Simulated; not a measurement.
This run on TmBi needs a look.

File input.yaml:

```yaml
crystal:
  lattice:
    - [0.0, 3.1200419757, 3.1200419757]
    - [3.1200419757, 0.0, 3.1200419757]
    - [3.1200419757, 3.1200419757, 0.0]
  atoms:
    - { symbol: Bi, position: [0.0, 0.0, 0.0] }
    - { symbol: Tm, position: [0.5, 0.5, 0.5] }
hamiltonian:
  xc: pbe
  pseudopotentials: { kind: paw }
kpoints:
  mp_grid: { grid: [7, 7, 7] }
scf:
  occupations: { method: fermi_dirac, width: 0.05 }
  max_iter: 2.5
output:
  forces: true
  stress: true
  eigenvalues: true
```

Potentials or basis: built-in PAW.

Launch:

```console
$ dft run input.yaml --threads 2 --pin off --max-ram 5632MiB --backend cpu --events-out ev --progress --plain --runs-dir out
```

Output:

```text
Error: YAML parse error: error: line 16 column 13: invalid u64
  --> <input>:16:13
   |
14 | scf:
15 |   occupations: { method: fermi_dirac, width: 0.05 }
16 |   max_iter: 2.5
   |             ^ invalid u64
17 | output:
18 |   forces: true
   |
```

Task: How did it end, and where is the flaw?

Result: The input was rejected before any iteration. The input holds a flaw that was put in on purpose: a value of the wrong type.

A sound run on the same cell differs in these lines of the main input:
```diff
@@ -16 +15,0 @@
-  max_iter: 2.5
```
